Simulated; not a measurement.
Relaxation of a periodic cell of 27 atoms, Si12CN14 (host Si3N4, host structure P6_3/m, dopant C, one N atom removed), cell charge -2, to a largest force component of 0.03 eV/Å in at most 60 steps.

Computed with DFT PBE, scalar-relativistic, plane waves, PAW. Settings: PAW set soft_1, cutoff 420 eV, k mesh 2x2x2, gaussian smearing 0.02 eV, no spin polarisation.

```xyz
27
Lattice="7.5585 0.0000 0.0000 -3.7793 6.5459 0.0000 0.0000 0.0000 5.7710" Properties=species:S:1:pos:R:3
Si -1.586 4.986 0.714
Si 2.449 1.146 2.130
Si 0.229 2.626 0.714
Si 5.350 1.472 2.172
Si 1.381 5.395 0.647
Si 3.528 3.901 2.184
N 2.359 0.210 0.683
N 1.035 2.169 2.198
N 6.172 1.979 0.716
N 1.433 6.387 2.152
N 2.691 4.393 0.719
N -2.418 4.583 2.162
N 0.022 4.343 0.703
N 3.751 2.228 2.108
Si -1.544 5.037 3.622
Si 2.447 1.168 5.000
Si 0.224 2.671 3.597
Si 5.350 1.563 5.035
Si 1.349 5.357 3.575
Si 3.620 3.907 5.077
C 2.360 0.153 3.635
N 0.998 2.133 5.030
N 6.187 1.991 3.583
N 1.422 6.344 5.039
N 2.794 4.388 3.642
N -2.388 4.595 5.048
N 3.750 2.192 5.070
```

Problem. Where does it end, and by what steps?

Solution. The forces met the threshold. Limits of this set-up: coarse k mesh, no spin, though dangling bonds at a vacancy may carry it, a small cell, in which the defect meets its images, charged cell in a uniform background, uncorrected. After 7 steps the energy has fallen by 2.966 eV; Si17 moved furthest, 0.52 Å. Joined: Si15–Si17 (2.95 → 2.39 Å), Si17–Si19 (2.91 → 2.44 Å).

```csv
step,energy less start (eV),largest force component (eV/Å),accepted
0,0.0000,3.883,yes
1,-1.8072,2.908,yes
2,-2.7257,0.798,yes
3,-2.8707,0.574,yes
4,-2.8591,0.936,no
5,-2.9575,0.208,yes
6,-2.9652,0.059,yes
7,-2.9660,0.020,yes
```

```xyz
27
Lattice="7.5585 0.0000 0.0000 -3.7793 6.5459 0.0000 0.0000 0.0000 5.7710" Properties=species:S:1:pos:R:3
Si -1.629 5.085 0.713
Si 2.300 1.153 2.205
Si 0.196 2.710 0.713
Si 5.383 1.485 2.187
Si 1.413 5.400 0.713
Si 3.598 3.818 2.139
N 2.153 0.267 0.713
N 1.005 2.370 2.190
N 6.218 1.916 0.713
N 1.473 6.305 2.160
N 2.772 4.352 0.713
N -2.392 4.459 2.090
N -0.023 4.444 0.713
N 3.763 2.117 2.128
Si -1.568 4.837 3.598
Si 2.300 1.153 4.992
Si 0.163 3.187 3.598
Si 5.382 1.485 5.010
Si 1.448 5.265 3.598
Si 3.598 3.818 5.058
C 2.345 0.071 3.598
N 1.005 2.370 5.006
N 6.221 1.921 3.598
N 1.473 6.305 5.036
N 2.995 4.452 3.598
N -2.392 4.459 5.107
N 3.763 2.117 5.068
```

Time of the run: 69 s on 2 threads of Arm Neoverse N1 (shared host), peak memory 0.68 GiB.
